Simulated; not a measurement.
**C2H8N2O2W: one molecule under many settings**

How do the results and run time of C2H8N2O2W respond when the settings are drawn wide?

Computed with an electronic-structure code, Gaussian basis. Level: the settings change from run to run.

### Step 1. The relaxed structure

An earlier PBE0-D4 in a triple-zeta def2 set relaxation fixed the geometry. W takes a core potential in def2 sets; no spin-orbit term is included.

SMILES `C[O][W](=[NH])(=[NH])[O]C`, 15 atoms, charge 0, spin multiplicity 1.

Atoms are counted from 1 here; the program's logs count them from 0.

Bond lengths: C1–O2 1.402 Å, C1–H8 1.094 Å, C1–H9 1.094 Å, C1–H10 1.094 Å, O2–W3 1.883 Å, W3–N4 1.754 Å, W3–N5 1.754 Å, W3–O6 1.883 Å, N4–H11 1.007 Å, N5–H12 1.007 Å, O6–C7 1.402 Å, C7–H13 1.094 Å, C7–H14 1.094 Å, C7–H15 1.094 Å. Angles: O2–C1–H8 109.0°, O2–C1–H9 111.4°, O2–C1–H10 109.8°, H8–C1–H9 109.0°, H8–C1–H10 108.6°, H9–C1–H10 109.0°, C1–O2–W3 135.7°, O2–W3–N4 108.1°, O2–W3–N5 109.1°, O2–W3–O6 110.7°, N4–W3–N5 111.8°, N4–W3–O6 109.1°, N5–W3–O6 108.1°, W3–N4–H11 157.4°, W3–N5–H12 157.3°, W3–O6–C7 135.6°, O6–C7–H13 111.4°, O6–C7–H14 109.8° and more.

### Step 2. PBE/def2-SVP

Set apart from the defaults: charge -1, multiplicity 2, restricted open-shell orbitals, density fitting with def2-universal-jkfit, D3(BJ) dispersion.

The input, in.yaml:

```yaml
crystal:
  periodic: [false, false, false]
  atoms:
    - {symbol: C, position_ang: [1.856358, -1.199011, 1.869298]}
    - {symbol: O, position_ang: [1.181770, -0.194981, 1.159865]}
    - {symbol: W, position_ang: [0.144247, -0.117967, -0.409340]}
    - {symbol: N, position_ang: [0.031070, -1.739721, -1.067574]}
    - {symbol: N, position_ang: [0.895639, 0.993201, -1.539502]}
    - {symbol: O, position_ang: [-1.588327, 0.515003, -0.031313]}
    - {symbol: C, position_ang: [-2.366009, 1.610026, -0.435153]}
    - {symbol: H, position_ang: [1.628696, -1.097339, 2.934223]}
    - {symbol: H, position_ang: [1.554598, -2.195787, 1.533238]}
    - {symbol: H, position_ang: [2.936331, -1.087889, 1.731461]}
    - {symbol: H, position_ang: [0.100874, -2.469440, -1.757319]}
    - {symbol: H, position_ang: [1.370483, 1.285536, -2.377485]}
    - {symbol: H, position_ang: [-1.759701, 2.360655, -0.951316]}
    - {symbol: H, position_ang: [-3.161623, 1.271289, -1.105871]}
    - {symbol: H, position_ang: [-2.824405, 2.066414, 0.446788]}
basis:
  gaussian: {orbitals: def2-SVP, fitting: {mean_field: def2-universal-jkfit}}
total_charge: -1
magnetization: {spin_polarized: false, initial_magnetization: 1}
hamiltonian: {xc: {name: PBE}, dispersion: d3bj}
```

Command:

```console
dft run in.yaml --threads 2 --pin off --events-out ev --progress --plain --max-ram 20480MiB --backend cpu
```

Standard output:

```text
Functional definition: PBE
  name "PBE"
  cite "Perdew, Burke & Ernzerhof, Phys. Rev. Lett. 77, 3865 (1996) doi:10.1103/PhysRevLett.77.3865"
  parent pbe
  parameter kappa = 0.804
  parameter beta = 0.06672455060314922
  exchange = pbe_x(kappa = kappa, mu = beta*pi^2/3)
  correlation = pbe_c(beta = beta)
829 factors; integrals over basis functions are off by at most 2.4e-1 eV
mean field evaluation 1: about -11066.3332 eV, gradient 1.0e2 eV
mean field evaluation 2: about -11066.3272 eV, gradient 1.0e2 eV
mean field evaluation 4: about -11072.5142 eV, gradient 7.9e1 eV
mean field evaluation 8: about -11088.8097 eV, gradient 8.7e0 eV
mean field evaluation 16: about -11089.0908 eV, gradient 1.9e0 eV
mean field evaluation 32: about -10839.2750 eV, gradient 1.2e3 eV
mean field evaluation 64: about -11088.9283 eV, gradient 1.1e0 eV
mean field evaluation 96: about -11059.2037 eV, gradient 6.0e1 eV
mean field -11089.10317305 eV, -407.5170251455 hartree, gradient 1.0e-5 eV, S^2 0.750000; 11 other end points of the search recorded, 0 dependent functions left out
reference -11089.10324109 eV, -407.5170276459 hartree; 33, 32 occupied and 123, 124 virtual orbitals, 829 factors
Total energy: -11089.44240317 eV, -407.5294916225 hartree
```

It took 21 s on 2 threads, shared host.

### Step 3. r2SCANh/def2-SVPD

Options: multiplicity 3, finite nuclei, high accuracy, the search for lower states set to off.

in.yaml, as its differences from that of step 2:

```diff
@@ -19,5 +19,7 @@
 basis:
-  gaussian: {orbitals: def2-SVP, fitting: {mean_field: def2-universal-jkfit}}
-total_charge: -1
-magnetization: {spin_polarized: false, initial_magnetization: 1}
-hamiltonian: {xc: {name: PBE}, dispersion: d3bj}
+  gaussian: {orbitals: def2-SVPD, nuclear_model: gaussian}
+magnetization: {spin_polarized: true, initial_magnetization: 2}
+hamiltonian: {xc: {name: r2SCANh}}
+accuracy: high
+scf: {lower_state_search: off}
+output: {forces: true}
```

Same command.

Standard output (excerpt; [...] marks lines left out):

```text
Functional definition: r2SCANh
  name "r2SCANh"
  cite "Bursch, Neugebauer, Ehlert & Grimme, J. Chem. Phys. 156, 134105 (2022) doi:10.1063/5.0086040"
  cite "Furness, Kaplan, Ning, Perdew & Sun, J. Phys. Chem. Lett. 11, 8208 (2020) doi:10.1021/acs.jpclett.0c02405"
  cite "Furness, Kaplan, Ning, Perdew & Sun, J. Phys. Chem. Lett. 11, 9248 (2020) doi:10.1021/acs.jpclett.0c03077"
  parent r2scan
[...]
4624 factors; integrals over basis functions are off by at most 3.9e-9 eV
[...]
mean field -11090.91097912 eV, -407.5834607933 hartree, gradient 4.8e-8 eV, S^2 2.021844; 0 other end points of the search recorded, 0 dependent functions left out
[...]
reference -11090.91098746 eV, -407.5834610996 hartree; 33, 31 occupied and 192, 194 virtual orbitals, 4624 factors
Total energy: -11090.91098746 eV, -407.5834610996 hartree
[...]
Atom 7 at     1.628696    -1.097339     2.934223 Å, force    -0.044284     0.008269     0.199718 eV/Å
Atom 8 at     1.554598    -2.195787     1.533238 Å, force    -0.012347    -0.174952    -0.066015 eV/Å
Atom 9 at     2.936331    -1.087889     1.731461 Å, force     0.248114    -0.054787     0.012229 eV/Å
Atom 10 at     0.100874    -2.469440    -1.757319 Å, force    -0.437643    -0.343441    -0.242376 eV/Å
Atom 11 at     1.370483     1.285536    -2.377485 Å, force     0.548499     0.256621    -0.063337 eV/Å
Atom 12 at    -1.759701     2.360655    -0.951316 Å, force     0.078088     0.122659    -0.119500 eV/Å
Atom 13 at    -3.161623     1.271289    -1.105871 Å, force    -0.194996     0.012268    -0.163239 eV/Å
Atom 14 at    -2.824405     2.066414     0.446788 Å, force    -0.083231     0.095534     0.161524 eV/Å
Dipole moment:     0.071959    -0.056169    -0.197647 e Å
Checks for a lower state left out: stability, starts, cluster_reference, orbital_swaps, neighbouring_geometries, increment
```

Run time: 2 min. Hardware: 2 threads, shared host; peak memory 1.8 GiB.

Largest force 5.415 eV/Å, dipole 1.05 D, ⟨S²⟩ 2.022.

### Step 4. wB97X/def2-mTZVP

Set apart from the defaults: charge +1, multiplicity 2, a grid of angular degree 11, a point charge of 1.00 e beside it, high accuracy.

in.yaml, as its differences from that of step 3:

```diff
@@ -19,7 +19,7 @@
 basis:
-  gaussian: {orbitals: def2-SVPD, nuclear_model: gaussian}
-magnetization: {spin_polarized: true, initial_magnetization: 2}
-hamiltonian: {xc: {name: r2SCANh}}
+  gaussian: {orbitals: def2-mTZVP, final_grid: {core_spheres: 5, valence_spheres: 4, degree: 11}, point_charges: [{charge: 1.00, position_ang: [5.979, -0.478, -0.031]}]}
+total_charge: 1
+magnetization: {spin_polarized: true, initial_magnetization: 1}
+hamiltonian: {xc: {name: wB97X}}
 accuracy: high
-scf: {lower_state_search: off}
 output: {forces: true}
```

Launched as before.

Standard output (excerpt; [...] marks lines left out):

```text
Functional definition: wB97X
  name "wB97X"
  cite "Chai & Head-Gordon, J. Chem. Phys. 128, 084106 (2008) doi:10.1063/1.2834918"
  cite "Becke, J. Chem. Phys. 107, 8554 (1997) doi:10.1063/1.475007"
[...]
  # The coefficients of nought are those of the uniform gas.
[...]
      + exact_x_lr(omega)
[...]
      + integral(e_c_pw_opposite_spin*poly(b97_u_opposite, 1, cos1, cos2, cos3, cos4))
3778 factors; integrals over basis functions are off by at most 4.1e-8 eV
624 factors; integrals over basis functions are off by at most 2.3e-9 eV
[...]
mean field -11095.65917391 eV, -407.7579537332 hartree, gradient 7.1e-8 eV, S^2 0.801134; 6 other end points of the search recorded, 0 dependent functions left out
[...]
reference -11095.65916919 eV, -407.7579535599 hartree; 32, 31 occupied and 152, 153 virtual orbitals, 3778 factors
Total energy: -11095.65916919 eV, -407.7579535599 hartree
[...]
Atom 5 at    -1.588327     0.515003    -0.031313 Å, force     1.609781    -1.012287    -0.155066 eV/Å
Atom 6 at    -2.366009     1.610026    -0.435153 Å, force    -0.989644     1.172732    -0.122295 eV/Å
Atom 7 at     1.628696    -1.097339     2.934223 Å, force     0.057322    -0.010166    -0.132026 eV/Å
Atom 8 at     1.554598    -2.195787     1.533238 Å, force    -0.002417     0.074687     0.014412 eV/Å
Atom 9 at     2.936331    -1.087889     1.731461 Å, force    -0.043497     0.041525    -0.014207 eV/Å
Atom 10 at     0.100874    -2.469440    -1.757319 Å, force    -0.501989    -0.615045    -0.260342 eV/Å
Atom 11 at     1.370483     1.285536    -2.377485 Å, force     0.222500     0.608166    -0.161827 eV/Å
Atom 12 at    -1.759701     2.360655    -0.951316 Å, force     0.061434    -0.206932    -0.016521 eV/Å
Atom 13 at    -3.161623     1.271289    -1.105871 Å, force     0.133168    -0.117281     0.015414 eV/Å
Atom 14 at    -2.824405     2.066414     0.446788 Å, force     0.065710    -0.148254    -0.075939 eV/Å
Dipole moment:    -0.451968    -0.180093    -0.495640 e Å
```

It took 67 s on 2 threads, shared host; peak memory 1.6 GiB.

Largest force 5.442 eV/Å, ⟨S²⟩ 0.801.

### Step 5. PBE/def2-mTZVP

Set apart from the defaults: unrestricted orbitals, coordinates scaled by 0.92.

The input, in.yaml:

```yaml
crystal:
  periodic: [false, false, false]
  atoms:
    - {symbol: C, position_ang: [1.707849, -1.103090, 1.719754]}
    - {symbol: O, position_ang: [1.087229, -0.179383, 1.067076]}
    - {symbol: W, position_ang: [0.132707, -0.108529, -0.376593]}
    - {symbol: N, position_ang: [0.028585, -1.600543, -0.982168]}
    - {symbol: N, position_ang: [0.823988, 0.913745, -1.416342]}
    - {symbol: O, position_ang: [-1.461261, 0.473803, -0.028808]}
    - {symbol: C, position_ang: [-2.176728, 1.481224, -0.400341]}
    - {symbol: H, position_ang: [1.498400, -1.009552, 2.699486]}
    - {symbol: H, position_ang: [1.430230, -2.020124, 1.410579]}
    - {symbol: H, position_ang: [2.701425, -1.000858, 1.592944]}
    - {symbol: H, position_ang: [0.092804, -2.271884, -1.616734]}
    - {symbol: H, position_ang: [1.260844, 1.182693, -2.187287]}
    - {symbol: H, position_ang: [-1.618925, 2.171803, -0.875211]}
    - {symbol: H, position_ang: [-2.908693, 1.169585, -1.017401]}
    - {symbol: H, position_ang: [-2.598453, 1.901101, 0.411045]}
basis:
  gaussian: {orbitals: def2-mTZVP}
magnetization: {spin_polarized: true, initial_magnetization: 0}
hamiltonian: {xc: {name: PBE}}
```

Launched as before.

Standard output:

```text
Functional definition: PBE
  name "PBE"
  cite "Perdew, Burke & Ernzerhof, Phys. Rev. Lett. 77, 3865 (1996) doi:10.1103/PhysRevLett.77.3865"
  parent pbe
  parameter kappa = 0.804
  parameter beta = 0.06672455060314922
  exchange = pbe_x(kappa = kappa, mu = beta*pi^2/3)
  correlation = pbe_c(beta = beta)
1642 factors; their error is unknown
mean field evaluation 1: about -11058.5192 eV, gradient 1.0e2 eV
mean field evaluation 2: about -10942.2292 eV, gradient 1.9e2 eV
mean field evaluation 4: about -11092.9237 eV, gradient 2.3e1 eV
mean field evaluation 8: about -11095.0369 eV, gradient 2.8e-1 eV
mean field evaluation 16: about -11094.9573 eV, gradient 2.5e-3 eV
mean field -11094.95726214 eV, -407.7321589515 hartree, gradient 1.5e-5 eV, S^2 0.000000; 0 other end points of the search recorded, 0 dependent functions left out
reference -11094.95731581 eV, -407.7321609240 hartree; 32, 32 occupied and 152, 152 virtual orbitals, 1642 factors
Total energy: -11094.95731581 eV, -407.7321609240 hartree
```

Wall time 8 s (2 threads, shared host).

⟨S²⟩ 0.000.

(Part 1 of 2 ends here.)

Hardware used for the timed runs behind this: 2 threads (processor not recorded), plus one NVIDIA H100 GPU for 2 of the runs. Some GPUs were shared, and the program was a development build.
